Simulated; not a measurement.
LiCuAuO2: convergence with k mesh

LiCuAuO2:

```
Au Cu O Li
1.0
     2.83519   -1.65590    0.00000
     2.83519    1.65590    0.00000
    -2.03778    0.00000    7.28757
Au Cu O Li
1 1 2 1
Direct
  0.98375 0.98375 0.94830
  0.53811 0.53811 0.63867
  0.87808 0.87808 0.65117
  0.08049 0.08049 0.22148
  0.42581 0.42581 0.24872
```

The cell comes from a database or a generator and needn't be the stable form of this composition.

```yaml
Program: an electronic-structure code
Task: convergence study
Functional: PBE
Potentials_or_basis: PseudoDojo standard (PBE files)
Cutoff: 1252 eV
Density_cutoff: 5007 eV
k_mesh: 3 × 3 × 1
Occupations: gaussian, width 0.05 eV
Spin: no spin polarisation
Hubbard_terms: Au d U = 3.5 eV, Cu d U = 6 eV
```

These are the settings of the first run; the series varies k mesh, with any setting tied to it.

Hardware: 2 threads of Arm Neoverse V2, with other jobs on the host.

```
     k mesh  energy less the tightest run, at zero smearing (meV/atom)  pressure (GPa)  largest force (eV/Å)  SCF cycles  CPU time (s)  peak memory (GiB)
  3 × 3 × 1                                                     -31.62            0.50                 0.404          15           6.4               0.43
  4 × 4 × 2                                                      14.54            2.32                 0.336          20            19               0.52
  5 × 5 × 2                                                      -3.25            1.64                 0.289          16            24               0.56
  7 × 7 × 3                                                       0.42            1.65                 0.308          17            59               0.82
  8 × 8 × 4                                                      -1.47            1.75                 0.307          13            87                1.2
11 × 11 × 4                                                       0.82            1.76                 0.307          15           180                1.8
13 × 13 × 5                                                      -0.39            1.72                 0.299          15           290                2.7
15 × 15 × 6                                                       0.00            1.74                 0.301          15           480                4.1
```

Against the tightest run, the energy stays within 1 meV/atom from 11 × 11 × 4 on; the pressure stays within 0.1 GPa from 7 × 7 × 3 on; the largest force stays within 0.005 eV/Å from 13 × 13 × 5 on. Meshes of other sizes hit other points, so gaps and Fermi surfaces needn't settle smoothly. The tightest run that finished is the yardstick and may itself not be fully converged.

Caveat, for the tightest run too: an odd number of electrons without spin polarisation forces a metal; a magnetic or distorted state may lie lower; the run has no spin polarisation; U without spin polarisation on a metal has little footing. The run has no spin-orbit coupling, so splittings on Au are missing.
